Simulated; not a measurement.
# ZrSc: a normal mode against strain

How does the energy of ZrSc (P-6m2, No. 187; 2 atoms in the cell) change over two coordinates at once? A grid of runs gives the map.

Computed with an electronic-structure code (DFT LDA, scalar-relativistic, plane waves, PAW, unless a step's input says otherwise).

1 further run of the same task is left out (set aside as unsound or not needed).

## (1) The system as given

The structure is hexagonal, space group P-6m2 (No. 187). The conventional cell has a = 3.283 Å, b = 3.283 Å, c = 5.155 Å, α = 90.00°, β = 90.00°, γ = 120.00°. Zr (site symmetry -6m2) has 6 Sc at 3.20 Å and 6 Zr at 3.28 Å as nearest neighbours. Sc (site symmetry -6m2) has 6 Zr at 3.20 Å and 6 Sc at 3.28 Å as nearest neighbours.

As a file:

```
CELL_PARAMETERS angstrom
3.28285 0.00000 0.00000
-1.64142 2.84303 0.00000
0.00000 0.00000 5.15501
ATOMIC_POSITIONS crystal
Zr 0.66667 0.33333 0.00000
Sc 0.00000 0.00000 0.50000
```

The structure comes from the Materials Project (structure only).

## (2) A first look at the start

input.yaml reads:

```yaml
crystal:
  lattice:
    - [3.2828456728, 0.0, 0.0]
    - [-1.6414228364, 2.8430277493, 0.0]
    - [0.0, 0.0, 5.15500536]
  atoms:
    - { symbol: Zr, position: [0.66666667, 0.33333333, 0.0] }
    - { symbol: Sc, position: [0.0, 0.0, 0.5] }
basis:
  ecutwfc: 520.0
kpoints:
  mp_grid: { grid: [6, 6, 4] }
hamiltonian:
  xc: lda
  pseudopotentials: { kind: paw }
scf:
  occupations: { method: gaussian, width: 0.1 }
output:
  forces: true
  stress: true
  eigenvalues: true
```

Started as:

```
dft run input.yaml --threads 1 --pin off --max-ram 2048MiB --backend cpu --events-out ev --progress --plain --runs-dir out
```

The log of the run (excerpt; [...] marks lines left out):

```text
Warning: RAYON_NUM_THREADS=1 ignored (pool sized by the plan → 1); use --threads N
[...]
Pseudopotentials: kind: paw
Pseudopotential: Zr, paw, valence charge 12, recommended cutoff 420 eV (normal), Zr.paw
Pseudopotential: Sc, paw, valence charge 11, recommended cutoff 420 eV (normal), Sc.paw
Functional definition: SPW92
[...]
Crystal: 2 atoms, lattice volume = 48.113 Å³
Basis set: ecut = 520 eV, 1291 PW (Γ)
Bands: 16, of which v1, the nominal top of the filled ones, is band 12 counted from 1 (11 counted from 0)
Symmetry: 12 space group operations
Space group: P-6m2 (ITA 187), of the structure as read, at distance tolerance 3.6e-5 Å
k-points: 21 of 144 (time reversal used)
[...]
SCF converged after 7 iterations
Free energy (F): -6166.404083 eV
[...]
E sigma→0 (E₀):  -6166.397223 eV
Entropy (-TS):   -0.013720 eV (-6.860 meV/atom)
Fermi energy:    11.119922 eV
[...]
--- Forces (eV/Å), atoms counted from 1 ---
  atom   1  Zr    -0.00000000    -0.00000000     0.00000000
  atom   2  Sc     0.00000000     0.00000000     0.00000000
[...]
--- Stress (GPa, compression-positive) ---
       -6.637273       0.000000       0.000000
       -0.000000      -6.637273      -0.000000
        0.000000      -0.000000      -6.311534
  P = ⅓ Tr σ = -6.5287 GPa (-65.287 kbar)
--- Band table (eV; the first three rows and the last of 21) ---
  k-point 0: bands = ["-37.6646", "-37.3980", "-16.6764", "-16.4129", "-16.4129", "-15.4494", "-15.1396", "-15.1396", "5.8741", "8.8589", "12.1805", "12.3576", "12.3576", "12.7314", "13.0607", "13.0607"]
[...]
```

It took 3.6 s on 1 thread of Arm Neoverse N1, shared host; peak memory 0.32 GiB.

The probe gives pressure -6.5 GPa, largest force 0.00 eV/Å, gap on this mesh none (metal). By this gap the next run takes a mesh of 15×15×8.

## (3) The relaxation

Changes to input.yaml since step 2:

```diff
@@ -11,3 +11,3 @@
 kpoints:
-  mp_grid: { grid: [6, 6, 4] }
+  mp_grid: { grid: [15, 15, 8] }
 hamiltonian:
@@ -21 +21,10 @@
   eigenvalues: true
+  write_density: true
+  write_potential: true
+  elf: true
+  volumetric_format: npy
+relax:
+  adjacent_minimum: "off"
+  f_tol: 0.005
+  max_steps: 80
+  cell: { stress_tol: 0.05 }
```

Started as:

```
dft run input.yaml --threads 1 --pin off --max-ram 2048MiB --backend cpu --events-out ev --progress --plain --runs-dir out
```

The log of the run:

```text
Warning: RAYON_NUM_THREADS=1 ignored (pool sized by the plan → 1); use --threads N
Engine: dft, aarch64-unknown-linux-gnu
[... 4 set-up lines as earlier in the session ...]
  exchange = slater_x
  correlation = pw_c
Crystal: 2 atoms, lattice volume = 48.113 Å³
Basis set: ecut = 520 eV, 1291 PW (Γ)
Bands: 16, of which v1, the nominal top of the filled ones, is band 12 counted from 1 (11 counted from 0)
[... 2 set-up lines as earlier in the session ...]
k-points: 135 of 1800 (time reversal used)
Non-local potential: Zr, projectors of the file, l = 0: 3, l = 1: 2, l = 2: 2, l = 3: 2
Non-local potential: Sc, projectors of the file, l = 0: 3, l = 1: 2, l = 2: 3, l = 3: 1
PAW form: soft (Blöchl's): semilocal exchange-correlation on the pseudo side does not see the compensation charge
PAW frozen core: Zr, regenerated for the run's functional, and the local potential with it (the file was generated under x = pbe(κ = 0.804, μ = 0.2195149727645171), c = pbe(β = 0.06672455060314922))
PAW frozen core: Sc, regenerated for the run's functional, and the local potential with it (the file was generated under x = pbe(κ = 0.804, μ = 0.2195149727645171), c = pbe(β = 0.06672455060314922))
PAW one-centre angular grid: Zr, 590 points (default); XC on 64 Gauss nodes
PAW one-centre angular grid: Sc, 590 points (default); XC on 64 Gauss nodes
Initial density: superposition of atomic densities (neutral atoms: chi_scale 0, normalization atom), corrected by the library's trained network
Initial wavefunctions: pseudopotential atomic-orbital guess
Functional: x = slater, c = lda
SCF iter   1: F=—  HF=-6166.395142 eV  |F-HF|=—  |Δ(HF+E_count)|=         —  Δρ=5.20e-3  dr2=4.78e-3  ethr=1.77e-3  ⟨swp⟩=4.4  Hψ=8946  notcnv=0
preconditioner: auto → none  [metal: Δε(μ)=0.005 eV  Ē_g=2.920 eV  σ=0.100 eV  W_gap=0.03  n_scr=8 (ndim 8)  ℏωp=14.2 eV  f_vac=0.000  D(μ)=3.89/eV (n_scr^D=36)  sad-step TF]
SCF iter   2: F=—  HF=-6166.394664 eV  |F-HF|=—  |Δ(HF+E_count)|=   4.78e-4  Δρ=2.96e-3  dr2=2.03e-3  ethr=2.08e-5  ⟨swp⟩=1.9  Hψ=4350  notcnv=0
SCF iter   3: F=—  HF=-6166.394762 eV  |F-HF|=—  |Δ(HF+E_count)|=   9.79e-5  Δρ=4.47e-4  dr2=2.06e-4  ethr=8.82e-6  ⟨swp⟩=2.6  Hψ=3525  notcnv=0
SCF iter   4: F=—  HF=-6166.394753 eV  |F-HF|=—  |Δ(HF+E_count)|=   9.36e-6  Δρ=2.59e-4  dr2=1.63e-4  ethr=8.93e-7  ⟨swp⟩=2.0  Hψ=2646  notcnv=0
SCF iter   5: F=—  HF=-6166.394738 eV  |F-HF|=—  |Δ(HF+E_count)|=   1.47e-5  Δρ=1.03e-4  dr2=1.81e-5  ethr=7.11e-7  ⟨swp⟩=1.0  Hψ=2135  notcnv=0
SCF iter   6: F=—  HF=-6166.394733 eV  |F-HF|=—  |Δ(HF+E_count)|=   4.73e-6  Δρ=2.54e-5  dr2=1.02e-6  ethr=7.86e-8  ⟨swp⟩=1.0  Hψ=2139  notcnv=0
SCF iter   7: F=-6166.394733 eV  HF=-6166.394733 eV  |F-HF|=2.45e-8  |Δ(HF+E_count)|=   1.14e-7  Δρ=4.40e-6  dr2=2.79e-8  ethr=4.35e-10  ⟨swp⟩=6.5  Hψ=11933  notcnv=0
SCF 1 converged in 7 iterations: F = -6166.394733 eV  dr2 = 2.79e-8
relax step   1: F+E_penalty+E_count = -6166.39473300 eV  Δ(F+E_penalty+E_count) = +0.000e0 eV  max|allowed force component| = 5.089e-17 eV/Å  Δτ_max = 0.0000 Å  P = -6.396 GPa  Ω = 48.113 Å³  (7 SCF iters, dr2 threshold 1.00e-7 eV, accepted)
Crystal: 2 atoms, lattice volume = 41.548 Å³
Basis set: ecut = 520 eV, 1093 PW (Γ)
Initial density: handed on by an earlier stage of this run
Initial wavefunctions: those handed on with the density
iter 1 solved again at ethr=1.57e-5 eV; its pass at ethr=3.10e-3 eV (dr2=3.60e-3 eV) is discarded
SCF iter   1: F=—  HF=-6166.444859 eV  |F-HF|=—  |Δ(HF+E_count)|=         —  Δρ=2.22e-3  dr2=3.66e-3  ethr=1.57e-5  ⟨swp⟩=2.5  Hψ=15777  notcnv=0
preconditioner: auto → none  [metal: Δε(μ)=0.003 eV  Ē_g=3.271 eV  σ=0.100 eV  W_gap=0.02  n_scr=8 (ndim 8)  ℏωp=15.2 eV  f_vac=0.000  D(μ)=3.65/eV (n_scr^D=36)]
SCF iter   2: F=—  HF=-6166.445241 eV  |F-HF|=—  |Δ(HF+E_count)|=   3.82e-4  Δρ=8.82e-4  dr2=3.04e-4  ethr=1.57e-5  ⟨swp⟩=2.0  Hψ=2451  notcnv=0
SCF iter   3: F=—  HF=-6166.445425 eV  |F-HF|=—  |Δ(HF+E_count)|=   1.84e-4  Δρ=4.22e-4  dr2=1.31e-4  ethr=1.32e-6  ⟨swp⟩=2.0  Hψ=2689  notcnv=0
SCF iter   4: F=—  HF=-6166.445481 eV  |F-HF|=—  |Δ(HF+E_count)|=   5.60e-5  Δρ=6.10e-5  dr2=4.29e-6  ethr=5.68e-7  ⟨swp⟩=2.0  Hψ=2608  notcnv=0
iter 5 did not close the SCF: its close was put off for the readings that it lacked (scf_convergence_deferred on its scf_iter line)
SCF iter   5: F=-6166.445481 eV  HF=-6166.445481 eV  |F-HF|=8.68e-8  |Δ(HF+E_count)|=   2.10e-7  Δρ=1.43e-5  dr2=1.54e-7  ethr=1.86e-8  ⟨swp⟩=1.9  Hψ=3020  notcnv=0
SCF iter   6: F=-6166.445481 eV  HF=-6166.445481 eV  |F-HF|=3.74e-9  |Δ(HF+E_count)|=   8.12e-9  Δρ=2.03e-6  dr2=4.13e-9  ethr=6.70e-10  ⟨swp⟩=5.7  Hψ=12112  notcnv=0
SCF 2 converged in 6 iterations: F = -6166.445481 eV  dr2 = 4.13e-9
relax step   2: F+E_penalty+E_count = -6166.44548132 eV  Δ(F+E_penalty+E_count) = -5.075e-2 eV  max|allowed force component| = 2.313e-17 eV/Å  Δτ_max = 0.0000 Å  P = +5.089 GPa  Ω = 41.548 Å³  energy of the carried Pulay correction = +1.348e-4 eV  (6 SCF iters, dr2 threshold 2.00e-7 eV, accepted)
Crystal: 2 atoms, lattice volume = 44.221 Å³
Basis set: ecut = 520 eV, 1177 PW (Γ)
iter 1 solved again at ethr=2.14e-6 eV; its pass at ethr=3.10e-3 eV (dr2=4.93e-4 eV) is discarded
SCF iter   1: F=—  HF=-6166.482215 eV  |F-HF|=—  |Δ(HF+E_count)|=         —  Δρ=9.27e-4  dr2=5.01e-4  ethr=2.14e-6  ⟨swp⟩=2.4  Hψ=15869  notcnv=0
preconditioner: auto → none  [metal: Δε(μ)=0.018 eV  Ē_g=3.111 eV  σ=0.100 eV  W_gap=0.10  n_scr=8 (ndim 8)  ℏωp=14.8 eV  f_vac=0.000  D(μ)=3.76/eV (n_scr^D=36)]
SCF iter   2: F=—  HF=-6166.482317 eV  |F-HF|=—  |Δ(HF+E_count)|=   1.02e-4  Δρ=3.82e-4  dr2=5.79e-5  ethr=2.14e-6  ⟨swp⟩=2.4  Hψ=3137  notcnv=0
SCF iter   3: F=—  HF=-6166.482363 eV  |F-HF|=—  |Δ(HF+E_count)|=   4.52e-5  Δρ=1.71e-4  dr2=2.75e-5  ethr=2.52e-7  ⟨swp⟩=2.0  Hψ=2636  notcnv=0
SCF iter   4: F=—  HF=-6166.482372 eV  |F-HF|=—  |Δ(HF+E_count)|=   9.92e-6  Δρ=2.76e-5  dr2=1.00e-6  ethr=1.20e-7  ⟨swp⟩=2.0  Hψ=2546  notcnv=0
iter 5 did not close the SCF: its close was put off for the readings that it lacked (scf_convergence_deferred on its scf_iter line)
SCF iter   5: F=-6166.482372 eV  HF=-6166.482372 eV  |F-HF|=2.11e-8  |Δ(HF+E_count)|=   5.37e-8  Δρ=6.57e-6  dr2=3.61e-8  ethr=4.36e-9  ⟨swp⟩=1.9  Hψ=3081  notcnv=0
SCF iter   6: F=-6166.482372 eV  HF=-6166.482372 eV  |F-HF|=1.45e-9  |Δ(HF+E_count)|=   2.12e-9  Δρ=1.05e-6  dr2=1.58e-9  ethr=1.57e-10  ⟨swp⟩=5.3  Hψ=10650  notcnv=0
SCF 3 converged in 6 iterations: F = -6166.482372 eV  dr2 = 1.58e-9
relax step   3: F+E_penalty+E_count = -6166.48237249 eV  Δ(F+E_penalty+E_count) = -3.689e-2 eV  max|allowed force component| = 9.136e-17 eV/Å  Δτ_max = 0.0000 Å  P = -0.442 GPa  Ω = 44.221 Å³  energy of the carried Pulay correction = +7.755e-5 eV  (6 SCF iters, dr2 threshold 2.00e-7 eV, accepted)
Crystal: 2 atoms, lattice volume = 43.996 Å³
Basis set: ecut = 520 eV, 1153 PW (Γ)
iter 1 solved again at ethr=2.23e-8 eV; its pass at ethr=3.10e-3 eV (dr2=5.13e-6 eV) is discarded
SCF iter   1: F=—  HF=-6166.482717 eV  |F-HF|=—  |Δ(HF+E_count)|=         —  Δρ=8.31e-5  dr2=5.08e-6  ethr=2.23e-8  ⟨swp⟩=2.5  Hψ=14996  notcnv=0
preconditioner: auto → none  [metal: Δε(μ)=0.013 eV  Ē_g=3.127 eV  σ=0.100 eV  W_gap=0.07  n_scr=8 (ndim 8)  ℏωp=14.8 eV  f_vac=0.000  D(μ)=3.73/eV (n_scr^D=36)]
SCF iter   2: F=—  HF=-6166.482718 eV  |F-HF|=—  |Δ(HF+E_count)|=   4.32e-7  Δρ=3.55e-5  dr2=7.17e-7  ethr=2.21e-8  ⟨swp⟩=2.2  Hψ=2781  notcnv=0
SCF iter   3: F=—  HF=-6166.482718 eV  |F-HF|=—  |Δ(HF+E_count)|=   2.18e-7  Δρ=1.75e-5  dr2=2.15e-7  ethr=3.12e-9  ⟨swp⟩=2.0  Hψ=2585  notcnv=0
iter 4 did not close the SCF: its close was put off for the readings that it lacked (scf_convergence_deferred on its scf_iter line)
SCF iter   4: F=-6166.482718 eV  HF=-6166.482718 eV  |F-HF|=1.55e-9  |Δ(HF+E_count)|=   8.38e-8  Δρ=2.46e-6  dr2=5.00e-9  ethr=9.35e-10  ⟨swp⟩=2.0  Hψ=2580  notcnv=0
iter 5 did not close the SCF: its close was put off for the readings that it lacked (scf_convergence_deferred on its scf_iter line)
SCF iter   5: F=-6166.482718 eV  HF=-6166.482718 eV  |F-HF|=9.82e-11  |Δ(HF+E_count)|=   1.14e-9  Δρ=5.11e-7  dr2=1.85e-10  ethr=2.18e-11  ⟨swp⟩=1.8  Hψ=2677  notcnv=0
SCF iter   6: F=-6166.482718 eV  HF=-6166.482718 eV  |F-HF|=1.00e-11  |Δ(HF+E_count)|=  7.28e-12  Δρ=8.78e-8  dr2=8.19e-12  ethr=1.00e-12  ⟨swp⟩=4.0  Hψ=9603  notcnv=0
SCF 4 converged in 6 iterations: F = -6166.482718 eV  dr2 = 8.19e-12
relax step   4: F+E_penalty+E_count = -6166.48271818 eV  Δ(F+E_penalty+E_count) = -3.457e-4 eV  max|allowed force component| = 8.327e-17 eV/Å  Δτ_max = 0.0000 Å  P = -0.025 GPa  Ω = 43.996 Å³  energy of the carried Pulay correction = +8.226e-5 eV  (6 SCF iters, dr2 threshold 2.00e-7 eV, accepted)
Crystal: 2 atoms, lattice volume = 43.980 Å³
iter 1 solved again at ethr=6.47e-10 eV; its pass at ethr=3.10e-3 eV (dr2=1.49e-7 eV) is discarded
SCF iter   1: F=—  HF=-6166.482725 eV  |F-HF|=—  |Δ(HF+E_count)|=         —  Δρ=2.02e-5  dr2=1.39e-7  ethr=6.47e-10  ⟨swp⟩=3.4  Hψ=15192  notcnv=0
preconditioner: auto → none  [metal: Δε(μ)=0.012 eV  Ē_g=3.127 eV  σ=0.100 eV  W_gap=0.07  n_scr=8 (ndim 8)  ℏωp=14.8 eV  f_vac=0.000  D(μ)=3.72/eV (n_scr^D=36)]
SCF iter   2: F=—  HF=-6166.482725 eV  |F-HF|=—  |Δ(HF+E_count)|=   2.22e-8  Δρ=9.14e-6  dr2=4.24e-8  ethr=6.06e-10  ⟨swp⟩=2.4  Hψ=2941  notcnv=0
iter 3 did not close the SCF: its close was put off for the readings that it lacked (scf_convergence_deferred on its scf_iter line)
SCF iter   3: F=-6166.482725 eV  HF=-6166.482725 eV  |F-HF|=2.23e-9  |Δ(HF+E_count)|=  5.36e-10  Δρ=3.90e-6  dr2=5.70e-9  ethr=1.84e-10  ⟨swp⟩=1.8  Hψ=2305  notcnv=0
iter 4 did not close the SCF: its close was put off for the readings that it lacked (scf_convergence_deferred on its scf_iter line)
SCF iter   4: F=-6166.482725 eV  HF=-6166.482725 eV  |F-HF|=6.64e-11  |Δ(HF+E_count)|=  9.46e-11  Δρ=7.76e-7  dr2=2.29e-10  ethr=2.48e-11  ⟨swp⟩=1.9  Hψ=2666  notcnv=0
iter 5 did not close the SCF: its close was put off for the readings that it lacked (scf_convergence_deferred on its scf_iter line)
SCF iter   5: F=-6166.482725 eV  HF=-6166.482725 eV  |F-HF|=1.82e-12  |Δ(HF+E_count)|=  4.37e-11  Δρ=1.12e-7  dr2=3.69e-12  ethr=1.00e-12  ⟨swp⟩=1.5  Hψ=2440  notcnv=0
SCF iter   6: F=-6166.482725 eV  HF=-6166.482725 eV  |F-HF|=2.73e-12  |Δ(HF+E_count)|=  1.82e-12  Δρ=1.46e-8  dr2=7.72e-14  ethr=1.00e-12  ⟨swp⟩=3.1  Hψ=8017  notcnv=0
SCF 5 converged in 6 iterations: F = -6166.482725 eV  dr2 = 7.72e-14
relax step   5: F+E_penalty+E_count = -6166.48272491 eV  Δ(F+E_penalty+E_count) = -6.735e-6 eV  max|allowed force component| = 1.816e-16 eV/Å  Δτ_max = 0.0000 Å  P = +0.003 GPa  Ω = 43.980 Å³  energy of the carried Pulay correction = +8.259e-5 eV  (6 SCF iters, accepted)
Initial wavefunctions: pseudopotential atomic-orbital guess (no wavefunctions were taken with the density)
iter 1 solved again at ethr=2.83e-8 eV; its pass at ethr=3.10e-3 eV (dr2=6.51e-6 eV) is discarded
SCF iter   1: F=—  HF=-6166.482635 eV  |F-HF|=—  |Δ(HF+E_count)|=         —  Δρ=3.55e-5  dr2=5.33e-8  ethr=2.83e-8  ⟨swp⟩=3.0  Hψ=15956  notcnv=0
SCF iter   2: F=—  HF=-6166.482633 eV  |F-HF|=—  |Δ(HF+E_count)|=   1.65e-6  Δρ=1.77e-5  dr2=1.30e-8  ethr=2.32e-10  ⟨swp⟩=1.9  Hψ=2618  notcnv=0
SCF iter   3: F=—  HF=-6166.482633 eV  |F-HF|=—  |Δ(HF+E_count)|=   1.28e-8  Δρ=7.21e-7  dr2=4.88e-10  ethr=5.67e-11  ⟨swp⟩=1.0  Hψ=2160  notcnv=0
SCF iter   4: F=—  HF=-6166.482633 eV  |F-HF|=—  |Δ(HF+E_count)|=  7.09e-11  Δρ=2.76e-7  dr2=1.15e-10  ethr=2.12e-12  ⟨swp⟩=2.2  Hψ=2859  notcnv=0
iter 5 did not close the SCF: its close was put off for the readings that it lacked (scf_convergence_deferred on its scf_iter line)
SCF iter   5: F=-6166.482633 eV  HF=-6166.482633 eV  |F-HF|=0.00e0  |Δ(HF+E_count)|=  1.27e-11  Δρ=7.46e-8  dr2=1.92e-12  ethr=1.00e-12  ⟨swp⟩=1.0  Hψ=2160  notcnv=0
SCF iter   6: F=-6166.482633 eV  HF=-6166.482633 eV  |F-HF|=9.09e-13  |Δ(HF+E_count)|=  9.09e-13  Δρ=1.73e-8  dr2=2.55e-13  ethr=1.00e-12  ⟨swp⟩=3.0  Hψ=7951  notcnv=0
SCF 6 converged in 6 iterations: F = -6166.482633 eV  dr2 = 2.55e-13
relax step   6: F+E_penalty+E_count = -6166.48263336 eV  Δ(F+E_penalty+E_count) = +9.155e-5 eV  max|allowed force component| = 1.885e-16 eV/Å  Δτ_max = 0.0000 Å  P = +0.004 GPa  Ω = 43.980 Å³  stress off target by 2.00e-2 GPa  SCF on the basis re-selected at this cell (its energy is not comparable with the rows above)  (6 SCF iters)
basis re-selected at this cell: Δ(F+E_penalty+E_count) = +9.155e-5 eV, ΔP = +0.001 GPa vs the last step (what re-selecting the basis moved, of the pressure what is left beyond the Pulay correction that the steps carried, after the strain that the cell walked since its last selection, with what the two solves' SCF thresholds leave and, on support functions, any second-order correction that the steps lacked; it is no measure of the basis error at this ecutwfc). The dense FFT grid was sized anew with the basis: this SCF ran on 24×24×40 points, the steps before it on 25×25×40, so part of this shift can come from that change (see relax.cell in the input reference). This SCF's stress stands 2.00e-2 GPa from its target on what of the cell is left free (relax.cell.stress_tol is 5.00e-2 GPa) and its largest allowed force component is 1.89e-16 eV/Å (relax.f_tol is 5.00e-3 eV/Å): within both
SCF converged after 6 iterations
Free energy (F): -6166.482633 eV
Harris-Foulkes:  -6166.482633 eV  (|F-HF|=9.09e-13)
Internal energy: -6166.464016 eV  (E = F + TS)
E sigma→0 (E₀):  -6166.473324 eV
Entropy (-TS):   -0.018618 eV (-9.309 meV/atom)
Fermi energy:    12.393832 eV
--- Per-component energies (eV) ---
  E_band       = -241.870520
  E_kinetic    = 596.136908
  E_local      = -1406.292820  (includes V_loc(G=0)·N_el)
  E_nonlocal   = 172.503560
  E_hartree    = 458.483173
  E_xc         = -263.981229
  E_vxc        = -319.674160  (∫ρ·V_xc dr)
  E_paw        = -3759.705271  (= ΣΔE_a)
  E_vpaw       = -201.510361  (= ΣTr[D̂ρ^β])
  E_aug_tail   = 0.000006  (compensation charges beyond the density's cutoff)
  E_ewald      = -1964.283666
  E_core_change = 0.675324  (= ΣΔE_core)
  E_smearing   = -0.018618  (= −TS)
  E_closure    = -0.000000  (closes the sum)
  Σ components = -6166.482633   (vs F -6166.482633, Δ=0.00e0)
--- Forces (eV/Å), atoms counted from 1 ---
  atom   1  Zr     0.00000000     0.00000000     0.00000000
  atom   2  Sc     0.00000000    -0.00000000    -0.00000000
  max |Σ_I F_I| component: 1.41e-16 eV/Å
--- Stress (GPa, compression-positive) ---
        0.016269       0.000000       0.000000
       -0.000000       0.016269      -0.000000
        0.000000      -0.000000      -0.019960
  P = ⅓ Tr σ = 0.0042 GPa (0.042 kbar)
--- Band table (eV; the first three rows and the last of 135) ---
  k-point 0: bands = ["-36.1614", "-35.9176", "-15.2683", "-14.8538", "-14.8538", "-13.9417", "-13.6037", "-13.6037", "6.9964", "9.9355", "13.6724", "13.6724", "13.7387", "14.1004", "14.4884", "14.4884"]
  k-point 1: bands = ["-36.1578", "-35.9214", "-15.2474", "-14.8533", "-14.8533", "-13.9666", "-13.6042", "-13.6042", "7.1242", "9.9054", "13.5065", "13.6084", "13.6084", "14.0241", "14.3895", "14.3895"]
  k-point 2: bands = ["-36.1486", "-35.9310", "-15.1934", "-14.8522", "-14.8522", "-14.0305", "-13.6055", "-13.6055", "7.4914", "9.7586", "13.0442", "13.5067", "13.5067", "13.8097", "14.1781", "14.1781"]
  k-point 134: bands = ["-36.0683", "-35.8303", "-15.1930", "-15.1329", "-15.1070", "-14.1593", "-14.0817", "-13.9237", "11.3443", "11.3817", "11.8318", "11.8767", "12.5625", "12.8890", "14.8336", "14.9379"]
--- Relaxed structure (5 steps of the walk, 5 accepted, 1 SCFs on fresh bases) ---
  F+E_penalty+E_count = -6166.48263336 eV   max|allowed force component| = 1.885e-16 eV/Å   (the final SCF, on the basis selected at the relaxed cell)
  cell:  # Å, volume = 43.9805 Å³
    - [3.184729278511801, 1.3906805392444793e-33, 3.558671845747017e-18]
    - [-1.5923646392559005, 2.7580564593673063, -1.7793359228735084e-18]
    - [5.5881312336613896e-18, -1.8198047132585565e-34, 5.007075654313737]
  atoms:
    - { symbol: Zr, position: [0.6666666666666666, 0.3333333333333333, -1.925929944387236e-34] }
    - { symbol: Sc, position: [-9.25185860747469e-18, -1.8503717008154225e-17, 0.5000000000000001] }
```

It took 2.7 min on 1 thread of Arm Neoverse N1, shared host; peak memory 0.47 GiB.

Step by step:

| step | E - E(step 1) (eV/cell) | largest force component (eV/Å) | pressure (GPa) | volume (Å³) |
| --- | --- | --- | --- | --- |
| 1 | 0.0000 | 0.0000 | -6.40 | 48.11 |
| 2 | -0.0507 | 0.0000 | 5.09 | 41.55 |
| 3 | -0.0876 | 0.0000 | -0.44 | 44.22 |
| 4 | -0.0880 | 0.0000 | -0.03 | 44.00 |
| 5 | -0.0880 | 0.0000 | 0.00 | 43.98 |
| 6 | -0.0879 | 0.0000 | 0.00 | 43.98 |

Step 1 is the start. Step 6 repeats the geometry before it on a plane-wave basis chosen anew for that cell, so its energy need not be comparable with the rows above.

|  | before | after | change |
| --- | --- | --- | --- |
| a (Å) | 3.283 | 3.185 | -3.0 % |
| b (Å) | 3.283 | 3.185 | -3.0 % |
| c (Å) | 5.155 | 5.007 | -2.9 % |
| volume (Å³/atom) | 24.06 | 21.99 | -8.6 % |
| shortest distance (Å) | 3.199 | 3.106 | -2.9 % |
| space group (0.01 Å) | P-6m2 | P-6m2 | same |

Forces and stress were held to the start's 12 operations: a distortion of lower symmetry was not tested.

Density in a lattice plane of the grid's cell (edges 3.18 and 5.01 Å, at 0.333 of the third edge), which holds Zr.

Ten even steps from ' ' (0.14 e/Å³) to '@' (4.08 e/Å³):
```
            ..--##@@@@@@@@%%==::
              ::==##%%%%##++::..
                ..--====--::..  
                    ......      
                                
                                
                                
                                
                                
    ....                        
                                
                                
                                
                                
                                
                    ......      
                ..--====--::..  
              ::==##%%%%##++::..
            ..--##@@@@@@@@%%==::
            ..==%%@@####@@@@**::
```
Columns run along the first of these edges and rows up along the second, over one cell in 16 and 20 even steps from the bottom left corner. Atoms in the plane (fractional): Zr at (0.67, 1.00).

ELF in the same plane.

Ten even steps from '0' (0.06) to '9' (0.80):
```
2122114898447996
1133212699999973
1244311258998631
2355421123454211
3344332222232222
2222222344554433
1000011356777532
0011000247887521
1222200136887410
1233210136786310
1222200136887410
0011000247887521
1000011356777532
2222222344554433
3344332222232222
2355421123454211
1244311258998631
1133212699999973
2122114898447996
2122115996004997
```
Columns run along the first of these edges and rows up along the second, over one cell in 16 and 20 even steps from the bottom left corner. Atoms in the plane (fractional): Zr at (0.67, 1.00).

Both are smooth fields of the valence electrons: close to the nuclei they are not physical.

The highest ELF values outside the cores: 0.76 between the atoms, 2.1 Å from Sc.

(Continued in part 2 of 3.)
